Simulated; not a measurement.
# The arsenic atom (quartet): density functionals in 6-31G

What do functionals of several rungs give for the arsenic atom (quartet)?

Computed with an electronic-structure code, Gaussian basis. Level: 6-31G, all electrons in the functionals, frozen cores in the correlation of double hybrids and RPA.

Plan: SPW92, PBE, BLYP, revPBE, r2SCAN, B97M-V, PBE0, B3LYP, r2SCANh, r2SCAN0, BHLYP, CAM-B3LYP, wB97X-V, wB97M-V, HSE06, B2PLYP, PBE-QIDH, RPA-PBE.

## (1) The atom

A free atom, in its lowest state of this spin that the program finds. No spin-orbit coupling is included. The filled d shell of As may be among the frozen orbitals whatever the setting's name suggests; the logs give the count.

1 atom, charge 0, spin multiplicity 4.

No dispersion term is added; B97M-V, wB97X-V, wB97M-V hold VV10 nonlocal correlation. B3LYP takes the VWN-RPA correlation. HSE06 is the plane-wave form.

## (2) SPW92 (unrestricted)

File in.yaml:

```yaml
crystal:
  periodic: [false, false, false]
  atoms:
    - {symbol: As, position_ang: [0.000000, 0.000000, 0.000000]}
basis:
  gaussian: {orbitals: 6-31G}
magnetization: {spin_polarized: true, initial_magnetization: 3}
hamiltonian: {xc: {name: SPW92}}
```

On the command line:

```sh
$ dft run in.yaml --threads 1 --pin off --events-out ev --progress --plain --max-ram 2393MiB
```

Output:

```text
Functional definition: SPW92
  name "SPW92"
  cite "Dirac, Proc. Camb. Phil. Soc. 26, 376 (1930) doi:10.1017/S0305004100016108"
  cite "Slater, Phys. Rev. 81, 385 (1951) doi:10.1103/PhysRev.81.385"
  cite "Perdew & Wang, Phys. Rev. B 45, 13244 (1992) doi:10.1103/PhysRevB.45.13244"
  exchange = slater_x
  correlation = pw_c
310 factors; their error is unknown
mean field evaluation 1: about -60739.8010 eV, gradient 4.6e0 eV
mean field evaluation 2: about -60739.8894 eV, gradient 1.9e0 eV
mean field evaluation 4: about -60739.9139 eV, gradient 1.2e-1 eV
mean field evaluation 8: about -60739.8602 eV, gradient 1.2e-4 eV
mean field -60739.86016781 eV, -2232.1486902109 hartree, gradient 3.5e-6 eV, S^2 3.750170; 0 other end points of the search recorded, 0 dependent functions left out
reference -60739.86018739 eV, -2232.1486909306 hartree; 18, 15 occupied and 11, 14 virtual orbitals, 310 factors
Total energy: -60739.86018739 eV, -2232.1486909306 hartree
```

It took 0.21 s on 1 thread of Arm Neoverse V1, shared host.

From the report: ⟨S²⟩ of the determinant 3.750 (pure quartet: 3.75).

## (3) PBE (unrestricted)

Edit in.yaml of step 2 so:

```diff
@@ -7,2 +7,3 @@
 magnetization: {spin_polarized: true, initial_magnetization: 3}
-hamiltonian: {xc: {name: SPW92}}
+hamiltonian: {xc: {name: PBE}}
+output: {orbitals: {seedname: orbitals}}
```

The command is unchanged.

Output:

```text
Functional definition: PBE
  name "PBE"
  cite "Perdew, Burke & Ernzerhof, Phys. Rev. Lett. 77, 3865 (1996) doi:10.1103/PhysRevLett.77.3865"
  parent pbe
  parameter kappa = 0.804
  parameter beta = 0.06672455060314922
  exchange = pbe_x(kappa = kappa, mu = beta*pi^2/3)
  correlation = pbe_c(beta = beta)
310 factors; their error is unknown
mean field evaluation 1: about -60820.6132 eV, gradient 3.5e0 eV
mean field evaluation 2: about -60820.6881 eV, gradient 1.4e0 eV
mean field evaluation 4: about -60820.7085 eV, gradient 5.2e-2 eV
mean field evaluation 8: about -60820.6544 eV, gradient 1.2e-4 eV
mean field -60820.65437027 eV, -2235.1178223871 hartree, gradient 4.0e-6 eV, S^2 3.750195; 0 other end points of the search recorded, 0 dependent functions left out
reference -60820.65439579 eV, -2235.1178233249 hartree; 18, 15 occupied and 11, 14 virtual orbitals, 310 factors
Total energy: -60820.65439579 eV, -2235.1178233249 hartree
```

Run time: 0.39 s. Hardware: 1 thread of Arm Neoverse V1, shared host.

From the report: ⟨S²⟩ of the determinant 3.750 (pure quartet: 3.75).

## (4) BLYP (unrestricted)

Edit in.yaml of step 3 so:

```diff
@@ -7,3 +7,2 @@
 magnetization: {spin_polarized: true, initial_magnetization: 3}
-hamiltonian: {xc: {name: PBE}}
-output: {orbitals: {seedname: orbitals}}
+hamiltonian: {xc: {name: BLYP}}
```

The command is unchanged.

Output:

```text
Functional definition: BLYP
  name "BLYP"
  cite "Becke, Phys. Rev. A 38, 3098 (1988) doi:10.1103/PhysRevA.38.3098"
  cite "Lee, Yang & Parr, Phys. Rev. B 37, 785 (1988) doi:10.1103/PhysRevB.37.785"
  parameter beta = 0.0042
  parameter a = 0.04918
  parameter b = 0.132
  parameter c = 0.2533
  parameter d = 0.349
  exchange = b88_x(beta = beta)
  correlation = lyp_c(a = a, b = b, c = c, d = d)
310 factors; their error is unknown
mean field evaluation 1: about -60831.0373 eV, gradient 4.0e0 eV
mean field evaluation 2: about -60831.1225 eV, gradient 1.7e0 eV
mean field evaluation 4: about -60831.1509 eV, gradient 5.9e-2 eV
mean field evaluation 8: about -60831.0967 eV, gradient 1.8e-4 eV
mean field -60831.09669791 eV, -2235.5015708498 hartree, gradient 1.4e-5 eV, S^2 3.750168; 0 other end points of the search recorded, 0 dependent functions left out
reference -60831.09690327 eV, -2235.5015783967 hartree; 18, 15 occupied and 11, 14 virtual orbitals, 310 factors
Total energy: -60831.09690327 eV, -2235.5015783967 hartree
```

It took 0.36 s on 1 thread of Arm Neoverse V1, shared host.

From the report: ⟨S²⟩ of the determinant 3.750 (pure quartet: 3.75).

## (5) revPBE (unrestricted)

Edit in.yaml of step 4 so:

```diff
@@ -7,2 +7,2 @@
 magnetization: {spin_polarized: true, initial_magnetization: 3}
-hamiltonian: {xc: {name: BLYP}}
+hamiltonian: {xc: {name: revPBE}}
```

Launched as before.

Output:

```text
Functional definition: revPBE
  name "revPBE"
  cite "Zhang & Yang, Phys. Rev. Lett. 80, 890 (1998) doi:10.1103/PhysRevLett.80.890"
  cite "Perdew, Burke & Ernzerhof, Phys. Rev. Lett. 77, 3865 (1996) doi:10.1103/PhysRevLett.77.3865"
  parameter kappa = 1.245
  parameter beta = 0.06672455060314922
  exchange = pbe_x(kappa = kappa, mu = beta*pi^2/3)
  correlation = pbe_c(beta = beta)
310 factors; their error is unknown
mean field evaluation 1: about -60825.0924 eV, gradient 3.2e0 eV
mean field evaluation 2: about -60825.1631 eV, gradient 1.4e0 eV
mean field evaluation 4: about -60825.1817 eV, gradient 4.6e-2 eV
mean field evaluation 8: about -60825.1276 eV, gradient 1.0e-4 eV
mean field -60825.12756181 eV, -2235.2822091441 hartree, gradient 4.9e-6 eV, S^2 3.750230; 0 other end points of the search recorded, 0 dependent functions left out
reference -60825.12759344 eV, -2235.2822103067 hartree; 18, 15 occupied and 11, 14 virtual orbitals, 310 factors
Total energy: -60825.12759344 eV, -2235.2822103067 hartree
```

It took 0.36 s on 1 thread of Arm Neoverse V1, shared host.

From the report: ⟨S²⟩ of the determinant 3.750 (pure quartet: 3.75).

## (6) r2SCAN (unrestricted)

Edit in.yaml of step 5 so:

```diff
@@ -7,2 +7,2 @@
 magnetization: {spin_polarized: true, initial_magnetization: 3}
-hamiltonian: {xc: {name: revPBE}}
+hamiltonian: {xc: {name: r2SCAN}}
```

Same command.

Output:

```text
Functional definition: r2SCAN
  name "r2SCAN"
  cite "Furness, Kaplan, Ning, Perdew & Sun, J. Phys. Chem. Lett. 11, 8208 (2020) doi:10.1021/acs.jpclett.0c02405"
  cite "Furness, Kaplan, Ning, Perdew & Sun, J. Phys. Chem. Lett. 11, 9248 (2020) doi:10.1021/acs.jpclett.0c03077"
  parent r2scan
  parameter k0 = 0.174
  parameter k1 = 0.065
  parameter a1 = 4.9479
  exchange = r2scan_x(k0 = k0, k1 = k1, a1 = a1)
  correlation = r2scan_c
310 factors; their error is unknown
mean field evaluation 1: about -60829.3636 eV, gradient 2.6e0 eV
mean field evaluation 2: about -60829.4269 eV, gradient 1.5e0 eV
mean field evaluation 4: about -60829.4354 eV, gradient 5.3e-2 eV
mean field evaluation 8: about -60829.3793 eV, gradient 2.6e-4 eV
mean field -60829.37926623 eV, -2235.4384563998 hartree, gradient 9.3e-6 eV, S^2 3.750162; 0 other end points of the search recorded, 0 dependent functions left out
reference -60829.37927482 eV, -2235.4384567156 hartree; 18, 15 occupied and 11, 14 virtual orbitals, 310 factors
Total energy: -60829.37927482 eV, -2235.4384567156 hartree
```

Run time: 1.2 s. Hardware: 1 thread of Arm Neoverse V1, shared host.

From the report: ⟨S²⟩ of the determinant 3.750 (pure quartet: 3.75).

## (7) B97M-V (unrestricted)

Edit in.yaml of step 6 so:

```diff
@@ -7,2 +7,2 @@
 magnetization: {spin_polarized: true, initial_magnetization: 3}
-hamiltonian: {xc: {name: r2SCAN}}
+hamiltonian: {xc: {name: B97M-V}}
```

Launched as before.

Output (excerpt; [...] marks lines left out):

```text
Functional definition: B97M-V
  name "B97M-V"
  cite "Mardirossian & Head-Gordon, J. Chem. Phys. 142, 074111 (2015) doi:10.1063/1.4907719"
  cite "Becke, J. Chem. Phys. 107, 8554 (1997) doi:10.1063/1.475007"
  cite "Vydrov & Van Voorhis, J. Chem. Phys. 133, 244103 (2010) doi:10.1063/1.3521275"
  # Of w^i u^j: cxij and so on, Table III.
[...]
  gx(w, u) = cx00 + cx01*u + cx02*u^2 + (cx10 + cx11*u)*w
  gss(w, u) = css00 + css02*u^2 + css10*w + (css32*w^3 + css42*w^4)*u^2
  gos(w, u) = cos00 + cos01*u + cos03*u^3 + cos10*w + cos32*w^3*u^2
[...]
      + integral(e_c_pw_mod_opposite_spin*gos(b97_w_opposite, b97_u_opposite)) + vv10(b, c)
310 factors; their error is unknown
[...]
mean field -60818.37785528 eV, -2235.0341620045 hartree, gradient 1.4e-5 eV, S^2 3.751025; 0 other end points of the search recorded, 0 dependent functions left out
reference -60818.37788979 eV, -2235.0341632726 hartree; 18, 15 occupied and 11, 14 virtual orbitals, 310 factors
Total energy: -60818.37788979 eV, -2235.0341632726 hartree
```

Run time: 1.5 s. Hardware: 1 thread of Arm Neoverse V1, shared host.

From the report: ⟨S²⟩ of the determinant 3.751 (pure quartet: 3.75).

## (8) PBE0 (unrestricted)

Edit in.yaml of step 7 so:

```diff
@@ -7,2 +7,3 @@
 magnetization: {spin_polarized: true, initial_magnetization: 3}
-hamiltonian: {xc: {name: B97M-V}}
+hamiltonian: {xc: {name: PBE0}}
+output: {orbitals: {seedname: orbitals}}
```

Same command.

Output:

```text
Functional definition: PBE0
  name "PBE0"
  cite "Adamo & Barone, J. Chem. Phys. 110, 6158 (1999) doi:10.1063/1.478522"
  cite "Perdew, Burke & Ernzerhof, Phys. Rev. Lett. 77, 3865 (1996) doi:10.1103/PhysRevLett.77.3865"
  parent pbe
  parameter a = 0.25
  parameter kappa = 0.804
  parameter beta = 0.06672455060314922
  exchange = (1 - a)*pbe_x(kappa = kappa, mu = beta*pi^2/3) + a*exact_x
  correlation = pbe_c(beta = beta)
195 factors; integrals over basis functions are off by at most 1.9e-4 eV
mean field evaluation 1: about -60822.6493 eV, gradient 2.3e0 eV
mean field evaluation 2: about -60822.6920 eV, gradient 8.8e-1 eV
mean field evaluation 4: about -60822.6954 eV, gradient 3.4e-2 eV
mean field evaluation 8: about -60822.6957 eV, gradient 9.2e-5 eV
mean field -60822.69570030 eV, -2235.1928398823 hartree, gradient 2.4e-6 eV, S^2 3.750186; 0 other end points of the search recorded, 0 dependent functions left out
reference -60822.69571922 eV, -2235.1928405775 hartree; 18, 15 occupied and 11, 14 virtual orbitals, 195 factors
Total energy: -60822.69571922 eV, -2235.1928405775 hartree
```

Run time: 0.45 s. Hardware: 1 thread of Arm Neoverse V1, shared host.

From the report: ⟨S²⟩ of the determinant 3.750 (pure quartet: 3.75).

## (9) B3LYP (unrestricted)

Edit in.yaml of step 8 so:

```diff
@@ -7,3 +7,2 @@
 magnetization: {spin_polarized: true, initial_magnetization: 3}
-hamiltonian: {xc: {name: PBE0}}
-output: {orbitals: {seedname: orbitals}}
+hamiltonian: {xc: {name: B3LYP}}
```

Same command.

Output (excerpt; [...] marks lines left out):

```text
Functional definition: B3LYP
  name "B3LYP"
  cite "Stephens, Devlin, Chabalowski & Frisch, J. Phys. Chem. 98, 11623 (1994) doi:10.1021/j100096a001"
  cite "Becke, Phys. Rev. A 38, 3098 (1988) doi:10.1103/PhysRevA.38.3098"
  cite "Lee, Yang & Parr, Phys. Rev. B 37, 785 (1988) doi:10.1103/PhysRevB.37.785"
  cite "Vosko, Wilk & Nusair, Can. J. Phys. 58, 1200 (1980) doi:10.1139/p80-159"
[...]
195 factors; integrals over basis functions are off by at most 1.9e-4 eV
[...]
mean field -60831.03895934 eV, -2235.4994489968 hartree, gradient 6.8e-5 eV, S^2 3.750154; 0 other end points of the search recorded, 0 dependent functions left out
reference -60831.03911045 eV, -2235.4994545499 hartree; 18, 15 occupied and 11, 14 virtual orbitals, 195 factors
Total energy: -60831.03911045 eV, -2235.4994545499 hartree
```

It took 0.42 s on 1 thread of Arm Neoverse V1, shared host.

From the report: ⟨S²⟩ of the determinant 3.750 (pure quartet: 3.75).

## (10) r2SCANh (unrestricted)

Edit in.yaml of step 9 so:

```diff
@@ -7,2 +7,2 @@
 magnetization: {spin_polarized: true, initial_magnetization: 3}
-hamiltonian: {xc: {name: B3LYP}}
+hamiltonian: {xc: {name: r2SCANh}}
```

Launched as before.

Output (excerpt; [...] marks lines left out):

```text
Functional definition: r2SCANh
  name "r2SCANh"
  cite "Bursch, Neugebauer, Ehlert & Grimme, J. Chem. Phys. 156, 134105 (2022) doi:10.1063/5.0086040"
  cite "Furness, Kaplan, Ning, Perdew & Sun, J. Phys. Chem. Lett. 11, 8208 (2020) doi:10.1021/acs.jpclett.0c02405"
  cite "Furness, Kaplan, Ning, Perdew & Sun, J. Phys. Chem. Lett. 11, 9248 (2020) doi:10.1021/acs.jpclett.0c03077"
  parent r2scan
[...]
195 factors; integrals over basis functions are off by at most 1.9e-4 eV
[...]
mean field -60829.37597296 eV, -2235.4383353745 hartree, gradient 8.3e-6 eV, S^2 3.750155; 0 other end points of the search recorded, 0 dependent functions left out
reference -60829.37598080 eV, -2235.4383356624 hartree; 18, 15 occupied and 11, 14 virtual orbitals, 195 factors
Total energy: -60829.37598080 eV, -2235.4383356624 hartree
```

Run time: 1.2 s. Hardware: 1 thread of Arm Neoverse V1, shared host.

From the report: ⟨S²⟩ of the determinant 3.750 (pure quartet: 3.75).

(Part 1 of 2 ends here.)
